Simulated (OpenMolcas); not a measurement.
# V²⁺ among point charges: CASSCF levels and susceptibility

Aim: the splitting of the states of V²⁺ in the field of 5 point charges, its lowest levels with spin-orbit coupling and its magnetic susceptibility.

The numbers are computed with OpenMolcas 26.06 (state-averaged CASSCF, spin-orbit coupling by RASSI with atomic mean-field integrals), except any that are marked as measured or tabulated.

1 further run of the same task is left out (it didn't finish).

## 1. The atom as given

* Species: V²⁺ (vanadium, Z = 23, 21 electrons)
* Basis: ANO-RCC-VDZP [5s4p2d1f], 34 functions
* Scalar Hamiltonian: DKH2, point nucleus
* Inactive shells: 1s 2s 2p 3s 3p
* Active space: 3 electrons in 5 orbitals (3d)
* Some configurations of this space: 3d3
* Orbitals: optimised for each spin and parity, averaged over all roots

Outer shells as boxes (Hund's rule):

3d3
```
3d [↑ ][↑ ][↑ ][  ][  ]
```

The ion sits among 5 point charges of -2.6 e arranged as a trigonal bipyramid (D3h), 1.75 Å from the ion, with the axial distance 1.505 Å. The active orbitals were held to one l.

Each step is its own input file, run in one work folder so that later steps find the files of earlier ones. Labels, J, g values, rates, χT and fits are worked out afterwards by a script from the matrices that RASSI stores.

## 2. GATEWAY and SEWARD: basis and integrals

a.inp

```
&GATEWAY
Coord
1

V 0.0 0.0 0.0
Basis=ANO-RCC-VDZP
Group=NoSym
NoMove
AngMom=0.0 0.0 0.0
AMFI
XField
5 Angstrom 0
1.750000 0.000000 0.000000 -2.600000
-0.875000 1.515544 0.000000 -2.600000
-0.875000 -1.515544 0.000000 -2.600000
0.000000 0.000000 1.505000 -2.600000
0.000000 0.000000 -1.505000 -2.600000
&SEWARD
```

The log of the run:

```text
Basis set label: V.ANO-RCC...5S4P2D1F.

      Electronic valence basis set:
      ------------------
      Associated Effective Charge  23.000000 au
      Associated Actual Charge     23.000000 au
      Nuclear Model: Point charge

      Shell  nPrim  nBasis  Cartesian Spherical Contaminant
         s      21       5        X
         p      15       4        X
         d      10       2                 X
         f       6       1                 X
                  Relativistic Douglas-Kroll-Hess integrals:
                    - DKH order of Hamiltonian: 2
                    - DKH order of Properties : 0
                  Atomic mean-field integrals
```

## 3. CASSCF: quartets, 10 roots

a.inp

```
&RASSCF
FileOrb=start.orb
Symmetry=1
Spin=4
nActEl=3 0 0
Inactive=9
Ras2=5
CIRoot=10 10 1
SDav=10
CIMx=300
Iter=120 100
PrWF=0.3
OrbListing=Nothing
MaxOrb=0
SupSym
1
10 10 11 12 13 14 23 24 25 26 27
>>> COPY $Project.JobIph JOB001
```

start.orb holds the contracted functions of the basis, ordered by shell, or the orbitals of the step before.

The log of the run (excerpt; [...] marks lines left out):

```text
[...]
      Number of active orbitals                  5
[...]
      Spin quantum number                      1.5
[...]
      Active orbitals                            5
[...]
      Number of CSFs                            10
      Number of root(s) required                10
[...]
      Convergence after 11 iterations
[...]
      Natural orbitals and occupation numbers for root  1
      sym 1:   0.000000   1.000000   0.000000   1.000000   1.000000
      Natural orbitals and occupation numbers for root  2
      sym 1:   1.000000   1.000000  -0.000000   1.000000  -0.000000
      Natural orbitals and occupation numbers for root  3
      sym 1:   0.987500   0.987500   0.012500   0.012500   1.000000
::    RASSCF root number  1 Total energy:   -956.00614673
::    RASSCF root number  2 Total energy:   -956.00614669
::    RASSCF root number  3 Total energy:   -955.99869314
[...]
::    RASSCF root number  7 Total energy:   -955.85867320
::    RASSCF root number  8 Total energy:   -955.85130736
::    RASSCF root number  9 Total energy:   -955.85130736
::    RASSCF root number 10 Total energy:   -955.81869252
```

## 4. Reference wave functions, doublets, 40 roots

a.inp

```
&RASSCF
FileOrb=start.orb
Symmetry=1
Spin=2
nActEl=3 0 0
Inactive=9
Ras2=5
CIRoot=40 40 1
SDav=40
CIMx=300
Iter=120 100
PrWF=0.3
OrbListing=Nothing
MaxOrb=0
SupSym
1
10 10 11 12 13 14 23 24 25 26 27
>>> COPY $Project.JobIph JOB002
```

The log of the run (excerpt; [...] marks lines left out):

```text
[...]
      Number of active orbitals                  5
[...]
      Spin quantum number                      0.5
[...]
      Active orbitals                            5
[...]
      Number of CSFs                            40
      Number of root(s) required                40
[...]
      Convergence after  9 iterations
[...]
      Natural orbitals and occupation numbers for root  1
      sym 1:   0.501131   0.997735   0.002265   0.997735   0.501134
      Natural orbitals and occupation numbers for root  2
      sym 1:   0.501131   0.997735   0.002265   0.997735   0.501134
      Natural orbitals and occupation numbers for root  3
      sym 1:   0.999996   0.500000   0.000000   0.500000   1.000004
::    RASSCF root number  1 Total energy:   -955.95555105
::    RASSCF root number  2 Total energy:   -955.95555105
::    RASSCF root number  3 Total energy:   -955.95520327
[...]
::    RASSCF root number 27 Total energy:   -955.79698734
::    RASSCF root number 28 Total energy:   -955.79382937
::    RASSCF root number 29 Total energy:   -955.77818416
::    RASSCF root number 30 Total energy:   -955.77818416
```

## 5. State interaction with spin-orbit coupling

a.inp

```
&RASSI
NrOfJobIphs=2 10 40
1 2 3 4 5 6 7 8 9 10
1 2 3 4 5 6 7 8 9 10 11 12 13 14 15 16 17 18 19 20 21 22 23 24 25 26 27
28 29 30 31 32 33 34 35 36 37 38 39 40
IphNames
JOB001
JOB002
EJob
SpinOrbit
DIPRint=1.0
SOCoupling=1000.0
Subsets=2
Property=9
'ANGMOM' 1 'ANGMOM' 2 'ANGMOM' 3 'MLTPL  1' 1 'MLTPL  1' 2 'MLTPL  1' 3
'AMFI' 1 'AMFI' 2 'AMFI' 3
SOProperty=3
'ANGMOM' 1 'ANGMOM' 2 'ANGMOM' 3
```

The log of the run (excerpt; [...] marks lines left out):

```text
SPIN-FREE ENERGIES:
  (Shifted by EMIN (a.u.) =       -956.0061467270)
 SF State       Relative EMIN(au)   Rel lowest level(eV)    D:o, cm**(-1)      L_eff
     1             0.0000000000        0.0000000000              0.0000         2.7
     2             0.0000000322        0.0000008759              0.0071         2.7
     3             0.0074535911        0.2028225471           1635.8742         2.1
     4             0.0074535972        0.2028227125           1635.8755         2.1
    11             0.0505956756        1.3767784708          11104.4672         4.2
    12             0.0505956756        1.3767784708          11104.4672         4.2
    13             0.0509434554        1.3862420429          11180.7961         4.9
    14             0.0509434554        1.3862420429          11180.7961         4.9
    15             0.0539927513        1.4692176096          11850.0392         3.7
    16             0.0539927918        1.4692187131          11850.0481         3.7
[...]
Eigenvalues of complex Hamiltonian:
   -----------------------------------
  (Shifted by EMIN (a.u.) =       -956.0061467270)
 SO State       Relative EMIN(au)   Rel lowest level(eV)    D:o, cm**(-1)     J-value
     1            -0.0006824775        0.0000000000              0.0000         2.3
     2            -0.0006824775        0.0000000000              0.0000         2.3
     3            -0.0002545787        0.0116437195             93.9129         2.6
     4            -0.0002545787        0.0116437195             93.9129         2.6
     5             0.0001896292        0.0237312345            191.4053         2.6
     6             0.0001896292        0.0237312345            191.4053         2.6
     7             0.0006505113        0.0362724754            292.5572         2.3
     8             0.0006505113        0.0362724754            292.5572         2.3
     9             0.0072483174        0.2158079252           1740.6083         2.2
    10             0.0072483174        0.2158079252           1740.6083         2.2
    11             0.0073818314        0.2194410241           1769.9112         2.6
[...]
```

These steps: 8.3 s of run time, 1 thread, shared host.

Spin-free states, with their symmetry labels:

| state | degeneracy | E (cm-1) | free-ion L (%) |
| --- | --- | --- | --- |
| 4E | 2 | 0 | F (100) |
| 4E | 2 | 1636 | F (54) |
| 2E | 2 | 11104 | G (66) |
| 2E | 2 | 11181 | H (100) |
| 2E | 2 | 11850 | G (58) |
| 2E | 2 | 13514 | D (39) |
| 2A1 | 1 | 13639 | G (54) |
| 2E | 2 | 14053 | G (46) |
| doublet | 2 | 14089 | G (39) |
| 2A2 | 1 | 14817 | P (55) |
| 2E | 2 | 16366 | H (37) |
| 2E | 2 | 28893 | D (48) |
| quartet | 2 | 29113 | F (100) |
| 2E | 2 | 31060 | D (68) |
| 4A2 | 1 | 32367 | F (100) |
| 4E | 2 | 33983 | P (54) |
| 4A2 | 1 | 41141 | P (100) |
| 2E | 2 | 42531 | G (45) |
| doublet | 2 | 42703 | H (57) |
| 2A1 | 1 | 45749 | D (55) |
| 2E | 2 | 45905 | H (66) |
| 2A2 | 1 | 46598 | H (66) |
| 2E | 2 | 50032 | D (54) |
| doublet | 2 | 50464 | F (69) |

With spin-orbit coupling:

```csv
E (cm-1),Degeneracy,Label,2S+1,g
0.0,2,E1/2,4,0.00 0.00 2.00
93.9,2,E3/2,4,0.00 0.00 2.00
191.4,2,E1/2,4,0.00 0.00 6.01
292.6,2,E1/2,4,0.00 0.00 10.01
1741,2,E1/2,4,0.12 0.12 4.01
1770,2,E1/2,4,0.01 0.14 0.14
1800,2,E3/2,4,0.00 0.00 4.00
1831,2,E1/2,4,0.00 0.00 8.00
11120,2,E1/2,2,0.00 0.00 6.00
11211,2,E3/2,2,0.00 0.00 8.61
11373,2,E1/2,2,0.00 0.00 12.00
11461,2,E3/2,2,0.00 0.00 9.39
11968,2,E1/2,2,0.00 0.00 6.00
12026,2,E3/2,2,0.00 0.00 2.00
13491,2,E1/2,2,0.09 0.17 0.17
13781,2,E1/2,2,1.65 1.65 1.89
13812,2,E3/2,2,0.00 0.00 4.00
14116,2,E3/2,2,0.00 0.00 4.00
14197,2,E1/2,2,0.00 0.00 8.00
14283,2,E1/2,2,0.00 0.00 4.00
14304,2,E1/2,2,0.02 0.60 0.60
14982,2,E1/2,2,2.00 2.10 2.10
16466,2,E3/2,2,0.00 0.00 2.00
16571,2,E1/2,2,0.00 0.00 6.00
```

The table of states holds 24 of 29 computed; the rest, higher up, is left out. Labels of spin-orbit levels are those of the rotation subgroup (D3 for D3h). Principal g values are given for doublets only; a zero marks a field direction without first-order Zeeman splitting.

Powder χT (cm³ K/mol): 0.15 at 2 K, 0.18 at 5 K, 0.23 at 10 K, 0.34 at 20 K, 0.64 at 50 K, 1.04 at 100 K, 1.34 at 150 K, 1.55 at 200 K, 1.70 at 250 K, 1.81 at 300 K.

## 6. Outcome

```
                                            quantity                              value
                                              method                             CASSCF
                              spin-free ground state     4E, 2-fold in its orbital part
first state of the same spin within the active space                    4E at 1640 cm⁻¹
                                        lowest level  2-fold E1/2, g = 0.00, 0.00, 2.00
                                          next level                          93.9 cm⁻¹
                                         χT at 300 K                     1.81 cm³ K/mol
                           effective moment at 300 K                            3.81 μB
```

**Reading.** The spin-free ground state (4E) comes to 100 % from free-ion F terms and keeps the highest spin of the shell. χT at 300 K is 1.81, against 1.88 cm³ K/mol for the spin alone; near agreement at one temperature doesn't show that the orbital moment is quenched. The field of point charges can differ much from that of real complexes. Point charges carry no covalency, so the field is a model and not that of real ligands.

Timing: the OpenMolcas run behind this took 8.3 s (wall time) on one thread (processor not recorded).
